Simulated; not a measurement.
# Mg4Ti3N4: one candidate of a structure search, part 2 of 3

The task: take a trial cell of Mg4Ti3N4 to zero force and stress.

DFT PBE, scalar-relativistic, plane waves, PAW. Earlier steps stand in the parts before.

## 3. Coarse relaxation

input.yaml reads:

```yaml
crystal:
  lattice:
    - [5.12099725, 0.0, 0.0]
    - [0.0, 5.12099725, 0.0]
    - [0.0, 0.0, 5.12099725]
  atoms:
    - { symbol: Mg, position: [0.2917, 0.2917, 0.2917] }
    - { symbol: Mg, position: [0.2917, 0.7083, 0.7083] }
    - { symbol: Mg, position: [0.7083, 0.2917, 0.7083] }
    - { symbol: Mg, position: [0.7083, 0.7083, 0.2917] }
    - { symbol: Ti, position: [0.0, 0.0, 0.5], spin: -1.0 }
    - { symbol: Ti, position: [0.5, 0.0, 0.0], spin: 1.0 }
    - { symbol: Ti, position: [0.0, 0.5, 0.0], spin: 1.0 }
    - { symbol: "N", position: [0.245687, 0.245687, 0.754313] }
    - { symbol: "N", position: [0.754313, 0.754313, 0.754313] }
    - { symbol: "N", position: [0.245687, 0.754313, 0.245687] }
    - { symbol: "N", position: [0.754313, 0.245687, 0.245687] }
basis:
  ecutwfc: 420
kpoints:
  mp_grid: { grid: [4, 4, 4] }
hamiltonian:
  xc: pbe
scf:
  occupations: { method: gaussian, width: 0.1 }
  lower_state_search: "off"
output:
  forces: true
  stress: true
  eigenvalues: true
  populations: true
magnetization:
  spin_polarized: true
relax:
  adjacent_minimum: "off"
  f_tol: 0.04
  max_steps: 70
  cell: { stress_tol: 0.4 }
```

The run is started by

```bash
dft run input.yaml --threads 1 --pin off --max-ram 2560MiB --backend cpu --events-out ev --progress --plain --runs-dir out
```

Output:

```text
Warning: RAYON_NUM_THREADS=1 ignored (pool sized by the plan → 1); use --threads N
Engine: dft, x86_64-unknown-linux-gnu
Pseudopotentials: kind: paw
Pseudopotential: Mg, paw, valence charge 10, recommended cutoff 420 eV (normal), Mg.paw
Pseudopotential: Ti, paw, valence charge 12, recommended cutoff 420 eV (normal), Ti.paw
Pseudopotential: N, paw, valence charge 5, recommended cutoff 420 eV (normal), N.paw
Functional definition: PBE
  parameter kappa = 0.804
  parameter beta = 0.06672455060314922
  exchange = pbe_x(kappa = kappa, mu = beta*pi^2/3)
  correlation = pbe_c(beta = beta)
Crystal: 11 atoms, lattice volume = 134.296 Å³
Basis set: ecut = 420 eV, 2601 PW (Γ), exchange–correlation on 72×72×72 points (8 copies of the dense FFT grid, shifted against one another)
Bands: 61, of which v1, the nominal top of the filled ones, is band 48 counted from 1 (47 counted from 0)
Symmetry: 8 space group operations
Space group: P-42m (ITA 111), of the structure as read, at distance tolerance 5.1e-5 Å
Magnetic group: BNS 111.251 (UNI 911), of the structure as read, at distance tolerance 5.1e-5 Å
k-points: 18 of 64 (time reversal used)
Non-local potential: Mg, projectors of the file, l = 0: 3, l = 1: 2, l = 2: 1
Non-local potential: Ti, projectors of the file, l = 0: 3, l = 1: 2, l = 2: 3, l = 3: 1
Non-local potential: N, projectors of the file, l = 0: 2, l = 1: 2, l = 2: 1
PAW form: soft (Blöchl's): semilocal exchange-correlation on the pseudo side does not see the compensation charge
PAW one-centre angular grid: Mg, 110 points (default); XC on 64 Gauss nodes
PAW one-centre angular grid: Ti, 590 points (default); XC on 64 Gauss nodes
PAW one-centre angular grid: N, 110 points (default); XC on 64 Gauss nodes
Initial density: superposition of atomic densities (chi_scale 0.1, normalization cell, long waves kept (reshape's long-wave potential 0.01 eV rms))
Starting moments: Σ|m| = 3 μB on 3 of 11 sites
Initial wavefunctions: pseudopotential atomic-orbital guess
Functional: x = pbe(κ = 0.804, μ = 0.2195149727645171), c = pbe(β = 0.06672455060314922)
SCF iter   1: F=—  HF=-16726.995715 eV  |F-HF|=—  |Δ(HF+E_count)|=         —  Δρ=4.73e-2 (↑4.28e-2 ↓4.73e-2)  dr2=1.43e1  dr2_m=2.86e-1  M=0.829 μB ∫|m|=2.426 μB  β_m=0.30  ethr=3.10e-3  ⟨swp⟩=6.0  Hψ=8851  notcnv=0
preconditioner: auto → Kerker (q_TF=auto, 2.580 Å⁻¹)  [metal: Δε(μ)=0.001 eV  Ē_g=6.876 eV  σ=0.100 eV  W_gap=0.01  n_scr=32 (ndim 8)  ℏωp=20.3 eV  f_vac=0.000  D(μ)=10.51/eV (n_scr^D=122)]
spin=Collinear: Kerker preconditioning applied to the charge; magnetization (m = ρ↑ − ρ↓) channel mixes plain (no charge-response kernel on spin).
SCF iter   2: F=—  HF=-16725.382865 eV  |F-HF|=—  |Δ(HF+E_count)|=    1.61e0  Δρ=2.43e-2 (↑2.25e-2 ↓2.43e-2)  dr2=2.49e0  dr2_m=3.42e-1  M=0.700 μB ∫|m|=2.007 μB  β_m=0.30  ethr=3.10e-3  ⟨swp⟩=3.1  Hψ=3579  notcnv=0  defer=144
SCF iter   3: F=—  HF=-16725.177519 eV  |F-HF|=—  |Δ(HF+E_count)|=   2.05e-1  Δρ=1.84e-2 (↑1.83e-2 ↓1.84e-2)  dr2=1.18e0  dr2_m=2.56e-1  M=0.633 μB ∫|m|=1.795 μB  β_m=0.30  ethr=2.59e-3  ⟨swp⟩=1.8  Hψ=2552  notcnv=0  defer=146
SCF iter   4: F=—  HF=-16724.971139 eV  |F-HF|=—  |Δ(HF+E_count)|=   2.06e-1  Δρ=1.39e-2 (↑1.39e-2 ↓1.18e-2)  dr2=9.34e-2  dr2_m=1.82e-1  M=0.496 μB ∫|m|=1.614 μB  β_m=0.30  ethr=1.23e-3  ⟨swp⟩=2.8  Hψ=3196  notcnv=0  defer=158
SCF iter   5: F=—  HF=-16724.987147 eV  |F-HF|=—  |Δ(HF+E_count)|=   1.60e-2  Δρ=1.13e-2 (↑9.51e-3 ↓1.13e-2)  dr2=5.42e-2  dr2_m=1.22e-1  M=0.502 μB ∫|m|=1.494 μB  β_m=0.30  ethr=9.73e-5  ⟨swp⟩=2.0  Hψ=2640  notcnv=0  defer=149
SCF iter   6: F=—  HF=-16725.001603 eV  |F-HF|=—  |Δ(HF+E_count)|=   1.45e-2  Δρ=8.65e-3 (↑8.65e-3 ↓7.78e-3)  dr2=1.30e-2  dr2_m=7.96e-2  M=0.443 μB ∫|m|=1.401 μB  β_m=0.30  ethr=5.64e-5  ⟨swp⟩=1.7  Hψ=2445  notcnv=0  defer=147
SCF iter   7: F=—  HF=-16725.014590 eV  |F-HF|=—  |Δ(HF+E_count)|=   1.30e-2  Δρ=6.62e-3 (↑6.55e-3 ↓6.62e-3)  dr2=2.11e-3  dr2_m=5.24e-2  M=0.425 μB ∫|m|=1.318 μB  β_m=0.30  ethr=1.36e-5  ⟨swp⟩=2.6  Hψ=3621  notcnv=0  defer=143
SCF iter   8: F=—  HF=-16725.023749 eV  |F-HF|=—  |Δ(HF+E_count)|=   9.16e-3  Δρ=5.54e-3 (↑5.36e-3 ↓5.54e-3)  dr2=6.13e-4  dr2_m=3.64e-2  M=0.401 μB ∫|m|=1.237 μB  β_m=0.30  ethr=2.20e-6  ⟨swp⟩=2.0  Hψ=3814  notcnv=0  defer=143
SCF iter   9: F=—  HF=-16725.029711 eV  |F-HF|=—  |Δ(HF+E_count)|=   5.96e-3  Δρ=4.63e-3 (↑4.63e-3 ↓4.62e-3)  dr2=1.03e-4  dr2_m=2.63e-2  M=0.374 μB ∫|m|=1.161 μB  β_m=0.30  ethr=6.39e-7  ⟨swp⟩=2.0  Hψ=2751  notcnv=0  defer=143
Mixer restart at iter 9: flushing history
spin-set hold released at iteration 9 (site moments contracting): the magnetisation degrees of freedom join the quasi-Newton model from the next iteration; the mixer history was flushed
SCF iter  10: F=—  HF=-16725.034200 eV  |F-HF|=—  |Δ(HF+E_count)|=   4.49e-3  Δρ=3.97e-3 (↑3.97e-3 ↓3.96e-3)  dr2=8.96e-5  dr2_m=1.93e-2  M=0.351 μB ∫|m|=1.091 μB  β_m=0.37  ethr=1.07e-7  ⟨swp⟩=2.4  Hψ=3653  notcnv=0  defer=143
SCF iter  11: F=—  HF=-16725.046092 eV  |F-HF|=—  |Δ(HF+E_count)|=   1.19e-2  Δρ=2.07e-3 (↑2.06e-3 ↓2.07e-3)  dr2=6.94e-5  dr2_m=5.25e-3  M=0.264 μB ∫|m|=0.818 μB  β_m=0.82  ethr=9.33e-8  ⟨swp⟩=3.1  Hψ=4334  notcnv=0  defer=145
SCF iter  12: F=—  HF=-16725.054684 eV  |F-HF|=—  |Δ(HF+E_count)|=   8.59e-3  Δρ=8.16e-4 (↑8.16e-4 ↓4.71e-4)  dr2=7.77e-4  dr2_m=4.57e-4  M=0.133 μB ∫|m|=0.408 μB  β_m=0.91  ethr=7.23e-8  ⟨swp⟩=3.6  Hψ=4750  notcnv=0  defer=156
SCF iter  13: F=—  HF=-16725.056262 eV  |F-HF|=—  |Δ(HF+E_count)|=   1.58e-3  Δρ=1.34e-3 (↑5.93e-4 ↓1.34e-3)  dr2=9.42e-3  dr2_m=2.91e-4  M=0.105 μB ∫|m|=0.314 μB  β_m=0.67  ethr=7.23e-8  ⟨swp⟩=2.9  Hψ=3978  notcnv=0  defer=156  recentre
SCF iter  14: F=—  HF=-16725.056881 eV  |F-HF|=—  |Δ(HF+E_count)|=   6.19e-4  Δρ=3.45e-4 (↑3.45e-4 ↓2.33e-4)  dr2=1.70e-4  dr2_m=8.58e-5  M=0.052 μB ∫|m|=0.158 μB  β_m=0.84  ethr=7.23e-8  ⟨swp⟩=3.1  Hψ=4129  notcnv=0  defer=156
SCF iter  15: F=—  HF=-16725.057329 eV  |F-HF|=—  |Δ(HF+E_count)|=   4.48e-4  Δρ=2.16e-4 (↑1.72e-4 ↓2.16e-4)  dr2=1.61e-4  dr2_m=1.63e-5  M=0.011 μB ∫|m|=0.039 μB  β_m=0.76  ethr=7.23e-8  ⟨swp⟩=2.9  Hψ=4114  notcnv=0  defer=154
SCF iter  16: F=—  HF=-16725.057357 eV  |F-HF|=—  |Δ(HF+E_count)|=   2.84e-5  Δρ=7.46e-5 (↑5.49e-5 ↓7.46e-5)  dr2=5.46e-6  dr2_m=4.35e-6  M=-0.008 μB ∫|m|=0.021 μB  β_m=0.88  ethr=7.23e-8  ⟨swp⟩=2.2  Hψ=3677  notcnv=0  defer=154
SCF iter  17: F=—  HF=-16725.057373 eV  |F-HF|=—  |Δ(HF+E_count)|=   1.57e-5  Δρ=2.58e-5 (↑2.27e-5 ↓2.58e-5)  dr2=1.14e-6  dr2_m=4.63e-7  M=-0.005 μB ∫|m|=0.010 μB  β_m=0.88  ethr=5.69e-9  ⟨swp⟩=2.2  Hψ=3714  notcnv=0  defer=153
SCF iter  18: F=—  HF=-16725.057375 eV  |F-HF|=—  |Δ(HF+E_count)|=   1.64e-6  Δρ=9.20e-6 (↑9.20e-6 ↓8.78e-6)  dr2=1.18e-7  dr2_m=6.20e-8  M=-0.003 μB ∫|m|=0.003 μB  β_m=0.94  ethr=1.18e-9  ⟨swp⟩=2.4  Hψ=3677  notcnv=0  defer=153
iter 19 did not close the SCF: its close was put off for a magnetic moment that had not settled (scf_convergence_deferred on its scf_iter line)
SCF iter  19: F=-16725.057375 eV  HF=-16725.057375 eV  |F-HF|=8.07e-9  |Δ(HF+E_count)|=   2.03e-7  Δρ=3.70e-6 (↑3.36e-6 ↓3.70e-6)  dr2=9.50e-9  dr2_m=1.34e-8  M=-0.002 μB ∫|m|=0.002 μB  β_m=0.97  ethr=1.04e-10  ⟨swp⟩=10.4  Hψ=9047  notcnv=0
iter 20 did not close the SCF: its close was put off for a magnetic moment that had not settled (scf_convergence_deferred on its scf_iter line)
SCF iter  20: F=-16725.057375 eV  HF=-16725.057375 eV  |F-HF|=3.65e-9  |Δ(HF+E_count)|=   2.80e-8  Δρ=2.58e-6 (↑2.58e-6 ↓2.56e-6)  dr2=1.91e-9  dr2_m=7.64e-9  M=-0.001 μB ∫|m|=0.002 μB  β_m=0.98  ethr=9.89e-12  ⟨swp⟩=1.9  Hψ=6125  notcnv=0
iter 21 did not close the SCF: its close was put off for a magnetic moment that had not settled (scf_convergence_deferred on its scf_iter line)
SCF iter  21: F=-16725.057375 eV  HF=-16725.057375 eV  |F-HF|=1.59e-8  |Δ(HF+E_count)|=   1.48e-8  Δρ=2.64e-6 (↑1.88e-6 ↓2.64e-6)  dr2=1.93e-8  dr2_m=4.13e-9  M=-0.001 μB ∫|m|=0.001 μB  β_m=0.99  ethr=1.99e-12  ⟨swp⟩=1.9  Hψ=6115  notcnv=0
SCF iter  22: F=—  HF=-16725.057375 eV  |F-HF|=—  |Δ(HF+E_count)|=   1.31e-8  Δρ=3.92e-6 (↑3.92e-6 ↓2.77e-6)  dr2=1.12e-7  dr2_m=1.99e-9  M=-0.001 μB ∫|m|=0.001 μB  β_m=0.80  ethr=1.99e-12  ⟨swp⟩=2.6  Hψ=3728  notcnv=0  recentre
iter 23 did not close the SCF: its close was put off for a magnetic moment that had not settled (scf_convergence_deferred on its scf_iter line)
SCF iter  23: F=-16725.057375 eV  HF=-16725.057375 eV  |F-HF|=1.55e-9  |Δ(HF+E_count)|=  1.60e-10  Δρ=1.15e-6 (↑6.38e-7 ↓1.15e-6)  dr2=2.89e-9  dr2_m=6.37e-10  M=-0.000 μB ∫|m|=0.000 μB  β_m=0.88  ethr=1.99e-12  ⟨swp⟩=2.0  Hψ=6344  notcnv=0
iter 24 did not close the SCF: its close was put off for a magnetic moment that had not settled (scf_convergence_deferred on its scf_iter line)
SCF iter  24: F=-16725.057375 eV  HF=-16725.057375 eV  |F-HF|=1.47e-9  |Δ(HF+E_count)|=   2.11e-9  Δρ=6.43e-7 (↑6.43e-7 ↓5.42e-7)  dr2=1.92e-9  dr2_m=1.09e-10  M=-0.000 μB ∫|m|=0.000 μB  β_m=0.80  ethr=1.99e-12  ⟨swp⟩=1.4  Hψ=6040  notcnv=0
SCF iter  25: F=-16725.057375 eV  HF=-16725.057375 eV  |F-HF|=2.91e-11  |Δ(HF+E_count)|=  9.82e-11  Δρ=2.59e-7 (↑2.59e-7 ↓2.47e-7)  dr2=2.57e-10  dr2_m=4.58e-11  M=-0.000 μB ∫|m|=0.000 μB  ethr=1.99e-12  ⟨swp⟩=1.0  Hψ=4977  notcnv=0
WARN: the starting moments were not kept: the SCF closed with an absolute magnetisation of 6.6e-5 μB, where they sum to 3 μB in size (3 sites). That is at most 0.1 of that sum. Measured as dr2_m measures the in/out step, that magnetisation stands 7.0e-10 eV from none, at or under the dr2_threshold of 1.0e-7 eV: it is no larger than a step whose dr2_m would equal this threshold. The system may hold no moment; this SCF shows only that its start led to no more than that. To try another start: raise the starting moments (crystal.atoms[].spin, magnetization.per_species, magnetization.initial_magnetization, or on a non-collinear deck that types none of these the spinor_matrix: blocks that start its atoms; where the total moment is fixed, keep their sum and leave initial_magnetization as it is; typed ones take the place of any that the run laid by itself, positive ones on a crystal's lanthanoids without a Hubbard term where scf.initial_density.shell_occupations: [] is typed) or, if the notice of its spin-set hold's release reads "site moments contracting" or "site moments show no strong build", lengthen the hold (scf.mixing.spin_hold: { on: { confirm: 4 } }). Each may lead to a state that holds a moment. A second SCF, from the converged charge density, with the starting moments and any scf.initial_density.shell_occupations laid on it anew, would have followed, and was not run: the deck does not ask for one (magnetization.retry_lost_moments is false, the default). To let it run, set magnetization.retry_lost_moments: true and run the deck again, where that key's refused combinations let it; where memory then withholds it, that run's warning says so.
SCF 1 converged in 25 iterations: F = -16725.057375 eV  dr2 = 2.57e-10
relax step   1: F+E_penalty+E_count = -16725.05737503 eV  Δ(F+E_penalty+E_count) = +0.000e0 eV  max|allowed force component| = 2.432e0 eV/Å  Δτ_max = 0.0000 Å  P = +11.714 GPa  Ω = 134.296 Å³  (25 SCF iters, dr2 threshold 1.00e-7 eV, accepted)
[... from here on, the SCF cycles and remarks between the steps are left out, and one step in 2 is shown ...]
relax step   2: F+E_penalty+E_count = -16727.75793318 eV  Δ(F+E_penalty+E_count) = -2.701e0 eV  max|allowed force component| = 1.110e0 eV/Å  Δτ_max = 0.1956 Å  P = +6.939 GPa  Ω = 136.526 Å³  energy of the carried Pulay correction = -3.852e-3 eV  (14 SCF iters, dr2 threshold 1.10e-6 eV, accepted)
relax step   4: F+E_penalty+E_count = -16728.90034920 eV  Δ(F+E_penalty+E_count) = -2.646e-1 eV  max|allowed force component| = 2.771e-1 eV/Å  Δτ_max = 0.0811 Å  P = -2.404 GPa  Ω = 147.904 Å³  energy of the carried Pulay correction = -2.256e-2 eV  (20 SCF iters, dr2 threshold 1.10e-6 eV, accepted)
relax step   6: F+E_penalty+E_count = -16728.94849238 eV  Δ(F+E_penalty+E_count) = -7.691e-4 eV  max|allowed force component| = 4.853e-2 eV/Å  Δτ_max = 0.0112 Å  P = -0.301 GPa  Ω = 145.210 Å³  energy of the carried Pulay correction = -1.827e-2 eV  (18 SCF iters, accepted)
relax step   8: F+E_penalty+E_count = -16728.95401406 eV  Δ(F+E_penalty+E_count) = -3.271e-3 eV  max|allowed force component| = 4.171e-2 eV/Å  Δτ_max = 0.0112 Å  P = +0.200 GPa  Ω = 144.629 Å³  energy of the carried Pulay correction = -1.733e-2 eV  (14 SCF iters, accepted)
relax step  10: F+E_penalty+E_count = -16729.00315110 eV  Δ(F+E_penalty+E_count) = -4.117e-2 eV  max|allowed force component| = 1.497e-1 eV/Å  Δτ_max = 0.0404 Å  P = +0.298 GPa  Ω = 144.495 Å³  energy of the carried Pulay correction = -1.712e-2 eV  (16 SCF iters, dr2 threshold 1.10e-6 eV, accepted)
relax step  12: F+E_penalty+E_count = -16729.22852670 eV  Δ(F+E_penalty+E_count) = -7.398e-2 eV  max|allowed force component| = 6.543e-1 eV/Å  Δτ_max = 0.1996 Å  P = +2.885 GPa  Ω = 145.084 Å³  energy of the carried Pulay correction = -1.807e-2 eV  (11 SCF iters, dr2 threshold 1.10e-6 eV, accepted)
relax step  14: F+E_penalty+E_count = -16729.41142208 eV  Δ(F+E_penalty+E_count) = -3.723e-2 eV  max|allowed force component| = 1.350e-1 eV/Å  Δτ_max = 0.0326 Å  P = +0.379 GPa  Ω = 145.048 Å³  energy of the carried Pulay correction = -1.801e-2 eV  (9 SCF iters, dr2 threshold 1.10e-6 eV, accepted)
relax step  16: F+E_penalty+E_count = -16729.49459003 eV  Δ(F+E_penalty+E_count) = -7.547e-2 eV  max|allowed force component| = 2.900e-2 eV/Å  Δτ_max = 0.0000 Å  P = +0.532 GPa  Ω = 146.201 Å³  stress off target by 1.39e0 GPa  SCF on the basis re-selected at this cell (its energy is not comparable with the rows above)  (7 SCF iters)
relax step  18: F+E_penalty+E_count = -16729.50290719 eV  Δ(F+E_penalty+E_count) = -1.757e-3 eV  max|allowed force component| = 2.195e-2 eV/Å  Δτ_max = 0.0076 Å  P = +0.040 GPa  Ω = 147.337 Å³  energy of the carried Pulay correction = -1.827e-3 eV  (7 SCF iters, dr2 threshold 2.20e-7 eV, accepted)
relax step  19: F+E_penalty+E_count = -16729.50519481 eV  Δ(F+E_penalty+E_count) = -2.288e-3 eV  max|allowed force component| = 2.212e-2 eV/Å  Δτ_max = 0.0000 Å  P = +0.045 GPa  Ω = 147.337 Å³  stress off target by 6.40e-2 GPa  SCF on the basis re-selected at this cell (its energy is not comparable with the rows above)  (6 SCF iters)
[... 1 line left out ...]
SCF converged after 6 iterations
Magnetization: 0.0000 μB (48.0000 up, 48.0000 down)
Absolute magnetization: 0.0000 μB (∫|ρ↑−ρ↓|, with the PAW one-centre terms)
Spin contamination: 0.0000 ħ² per cell (⟨S²⟩ above its minimum at these occupations)
Per-site moments (μB) at R_I (Å): [(-1.0911059827509266e-8, 0.8984347333703512), (-1.0911060055067083e-8, 0.8984347333703513), (-1.0911060192247893e-8, 0.8984347333703513), (-1.0911059852604985e-8, 0.8984347333703515), (-3.1832687301439904e-7, 0.8402283401636372), (1.1872053500950413e-6, 1.0628502545133038), (1.1872053503070905e-6, 1.0628502545133038), (-8.551721729904086e-8, 0.8402283401636376), (-8.55172173258615e-8, 0.8402283401636372), (-8.551721753678988e-8, 0.8402283401636373), (-8.551721757385401e-8, 0.8402283401636373)]
Free energy (F): -16729.505195 eV
Harris-Foulkes:  -16729.505195 eV  (|F-HF|=2.48e-9)
Internal energy: -16729.493684 eV  (E = F + TS)
E sigma→0 (E₀):  -16729.499439 eV
Entropy (-TS):   -0.011511 eV (-1.046 meV/atom)
Fermi energy:    10.240514 eV
--- Per-component energies (eV) ---
  E_band       = -1801.400999
  E_kinetic    = 1634.429244
  E_local      = -9649.483678  (includes V_loc(G=0)·N_el)
  E_nonlocal   = 591.002745
  E_hartree    = 3566.622871
  E_xc         = -649.305065
  E_vxc        = -821.815647  (∫ρ·V_xc dr)
  E_paw        = -4814.899780  (= ΣΔE_a)
  E_vpaw       = -688.780192  (= ΣTr[D̂ρ^β])
  E_aug_tail   = 0.000771  (compensation charges beyond the density's cutoff)
  E_ewald      = -7407.860791
  E_smearing   = -0.011511  (= −TS)
  E_closure    = -0.000000  (closes the sum)
  Σ components = -16729.505195   (vs F -16729.505195, Δ=0.00e0)
--- Forces (eV/Å), atoms counted from 1 ---
  atom   1  Mg    -0.01540014    -0.01540014    -0.02211665
  atom   2  Mg    -0.01540014     0.01540014     0.02211665
  atom   3  Mg     0.01540014    -0.01540014     0.02211665
  atom   4  Mg     0.01540014     0.01540014    -0.02211665
  atom   5  Ti    -0.00000000     0.00000000    -0.00000000
  atom   6  Ti     0.00000000     0.00000000    -0.00000000
  atom   7  Ti     0.00000000     0.00000000    -0.00000000
  atom   8  N      0.00733983     0.00733983    -0.00222725
  atom   9  N     -0.00733983    -0.00733983    -0.00222725
  atom  10  N      0.00733983    -0.00733983     0.00222725
  atom  11  N     -0.00733983     0.00733983     0.00222725
  max |Σ_I F_I| component: 1.08e-16 eV/Å
--- Stress (GPa, compression-positive) ---
        0.063988      -0.000000      -0.000000
       -0.000000       0.063988       0.000000
       -0.000000       0.000000       0.007306
  P = ⅓ Tr σ = 0.0451 GPa (0.451 kbar)
--- Band table (eV; the first three rows and the last of 36) ---
[... 4 lines left out ...]
--- Relaxed structure (17 steps of the walk, 17 accepted, 2 SCFs on fresh bases) ---
  F+E_penalty+E_count = -16729.50519481 eV   max|allowed force component| = 2.212e-2 eV/Å   (the final SCF, on the basis selected at the relaxed cell)
  cell:  # Å, volume = 147.3369 Å³
    - [5.01750423524149, -3.6111186457260677e-34, 0.0]
    - [-5.537048590113303e-34, 5.01750423524149, 2.524171933362521e-32]
    - [0.0, 2.524171933362521e-32, 5.852428664247671]
  atoms:
    - { symbol: Mg, position: [0.32601633784261996, 0.32601633784261996, 0.3216863200239955] }
    - { symbol: Mg, position: [0.32601633784261996, 0.6739836621573797, 0.6783136799760046] }
    - { symbol: Mg, position: [0.6739836621573797, 0.32601633784261996, 0.6783136799760046] }
    - { symbol: Mg, position: [0.6739836621573797, 0.6739836621573797, 0.3216863200239955] }
    - { symbol: Ti, position: [-1.3280429971916368e-19, -3.021778993609891e-19, 0.5000000000000001] }
    - { symbol: Ti, position: [0.5, -3.021778993609891e-19, -5.581629988196615e-19] }
    - { symbol: Ti, position: [-1.3280429971916105e-19, 0.5, -5.581629988196614e-19] }
    - { symbol: N, position: [0.24531337892792618, 0.24531337892792618, 0.680749803763076] }
    - { symbol: N, position: [0.754686621072074, 0.754686621072074, 0.680749803763076] }
    - { symbol: N, position: [0.24531337892792618, 0.754686621072074, 0.3192501962369241] }
    - { symbol: N, position: [0.754686621072074, 0.24531337892792618, 0.3192501962369241] }
--- Löwdin populations: 11 sites ---
  site symbol       q [e]    m [muB]
     0     Mg      8.7534    -0.0000
     1     Mg      8.7534    -0.0000
     2     Mg      8.7534    -0.0000
     3     Mg      8.7534    -0.0000
     4     Ti     11.3788    -0.0000
     5     Ti     11.6397     0.0000
     6     Ti     11.6397     0.0000
     7      N      6.2720    -0.0000
     8      N      6.2720    -0.0000
     9      N      6.2720    -0.0000
    10      N      6.2720    -0.0000
  spilling = 0.012918 (of n_electrons = 96.000000)
```

Wall time 15 min (1 thread of Intel Xeon at 2.70GHz, shared host); peak memory 0.58 GiB.

The steps of the relaxation:

| step | E - E(step 1) (eV/cell) | largest force component (eV/Å) | pressure (GPa) | volume (Å³) |
| --- | --- | --- | --- | --- |
| 1 | 0.0000 | 2.4317 | 11.71 | 134.30 |
| 2 | -2.7006 | 1.1098 | 6.94 | 136.53 |
| 3 | -3.5784 | 1.0203 | 6.20 | 138.82 |
| 4 | -3.8430 | 0.2771 | -2.40 | 147.90 |
| 5 | -3.8903 | 0.0376 | -0.30 | 145.21 |
| 6 | -3.8911 | 0.0485 | -0.30 | 145.21 |
| 7 | -3.8934 | 0.0297 | 0.01 | 144.85 |
| 8 | -3.8966 | 0.0417 | 0.20 | 144.63 |
| 9 | -3.9046 | 0.0687 | 0.33 | 144.48 |
| 10 | -3.9458 | 0.1497 | 0.30 | 144.49 |
| 11 | -4.0972 | 0.2597 | 0.04 | 144.80 |
| 12 | -4.1712 | 0.6543 | 2.89 | 145.08 |
| 13 | -4.3168 | 0.2077 | -0.64 | 146.18 |
| 14 | -4.3540 | 0.1350 | 0.38 | 145.05 |
| 15 | -4.3617 | 0.0265 | -0.12 | 146.20 |
| 16 | -4.4372 | 0.0290 | 0.53 | 146.20 |
| 17 | -4.4438 | 0.0593 | -0.15 | 147.52 |
| 18 | -4.4455 | 0.0220 | 0.04 | 147.34 |
| 19 | -4.4478 | 0.0221 | 0.05 | 147.34 |

Step 1 is the start. Steps 16, 19 each repeat the geometry before them on a plane-wave basis chosen anew, so the energy can jump there without any move.

|  | before | after | change |
| --- | --- | --- | --- |
| a (Å) | 5.121 | 5.018 | -2.0 % |
| b (Å) | 5.121 | 5.018 | -2.0 % |
| c (Å) | 5.121 | 5.852 | +14.3 % |
| volume (Å³/atom) | 12.21 | 13.39 | +9.7 % |
| shortest distance (Å) | 2.205 | 2.037 | -7.6 % |
| space group (0.01 Å) | P-43m | P-42m | changed |

By site:

```csv
atom,Löwdin electrons
Mg1,8.75
Mg2,8.75
Mg3,8.75
Mg4,8.75
Ti5,11.38
Ti6,11.64
Ti7,11.64
N8,6.27
N9,6.27
N10,6.27
N11,6.27
```

The Löwdin counts miss 1.24 of the 96 electrons, which the atomic orbitals do not span, so they are no charges.

(Continued in part 3 of 3.)
